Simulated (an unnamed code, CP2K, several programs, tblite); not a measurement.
Energy against volume for Rb2PdSe2 (Immm) from a database structure, at fixed shape and fractional coordinates, computed by several methods (PBE and r2SCAN, where shown, with plane waves in the unnamed code); the cell shown is that of r2SCAN. With free coordinates or axes held, a curve is too stiff, and on another method's shape its minimum isn't the method's own volume. The symmetry is Immm (No. 71, orthorhombic); conventional cell a = 3.806 Å, b = 7.668 Å, c = 10.148 Å, 29.62 Å³ an atom. Around Rb lie 6 Se at 3.50–3.52 Å and 2 Pd at 3.64 Å; around Pd lie 4 Se at 2.51 Å and 4 Rb at 3.64 Å; around Se lie 2 Pd at 2.51 Å and 6 Rb at 3.50–3.52 Å. The values are computed, spin-unpolarised, and not measurements. Energies count from each curve's lowest point; fits are third-order Birch-Murnaghan.

```xyz
5
Lattice="-1.9032 3.8340 5.0741 1.9032 -3.8340 5.0741 1.9032 3.8340 -5.0741" Properties=species:S:1:pos:R:3 pbc="T T T"
Rb    0.0000    3.8340    1.9744
Rb    1.9032    0.0000    3.0997
Pd    0.0000    0.0000    0.0000
Se    1.9032    1.6301    0.0000
Se    0.0000    2.2039    5.0741
```

PBE, on the shape of its own relaxed cell:
```
V (Å³/atom)  E (meV/atom)
     28.761         14.13
     29.679          3.30
     30.597          0.00
     31.515          3.00
     32.433         11.27
```
V₀ = 30.59 Å³ an atom and B₀ = 37 GPa.

PBE/SZV (CP2K), on the shape of the cell shown:

| V (Å³/atom) | E (meV/atom) |
| --- | --- |
| 26.066 | 286.60 |
| 27.843 | 148.65 |
| 29.620 | 64.30 |
| 31.398 | 18.39 |
| 33.175 | 0.00 |

The lowest point is an end point, so the minimum isn't bracketed.

Question: PBE/DZVP (CP2K), on the shape of the cell shown, gives
```tsv
V (Å³/atom)	E (meV/atom)
26.066	115.69
27.843	39.45
29.620	4.89
31.398	0.00
33.175	16.15
```
What equilibrium volume and bulk modulus follow?

Answer: V₀ = 30.85 Å³ an atom and B₀ = 36 GPa.

GFN2-xTB (tblite), on the shape of the cell shown, as a cluster of 60 atoms at the zone centre:

| V (Å³/atom) | E (meV/atom) |
| --- | --- |
| 26.066 | 0.00 |
| 27.843 | 11.52 |
| 29.620 | 26.48 |
| 31.398 | 48.48 |
| 33.175 | 75.96 |

The lowest point is an end point, so the minimum isn't bracketed.

r2SCAN, on the shape of its own relaxed cell:

| V (Å³/atom) | E (meV/atom) |
| --- | --- |
| 27.843 | 15.48 |
| 28.732 | 3.63 |
| 29.620 | 0.00 |
| 30.509 | 3.28 |
| 31.398 | 12.33 |

V₀ = 29.62 Å³ an atom and B₀ = 41 GPa.

Wall time of the runs, where recorded: PBE single point in the unnamed code (5 runs, 5 atoms), 8.9 to 9.9 s each on 2 threads; r2SCAN single point in the unnamed code (5 runs, 5 atoms), 21 to 25 s each on 2 threads. They ran on Arm Neoverse V1. The hosts were shared, so the times are rough. The unnamed code was a development build.
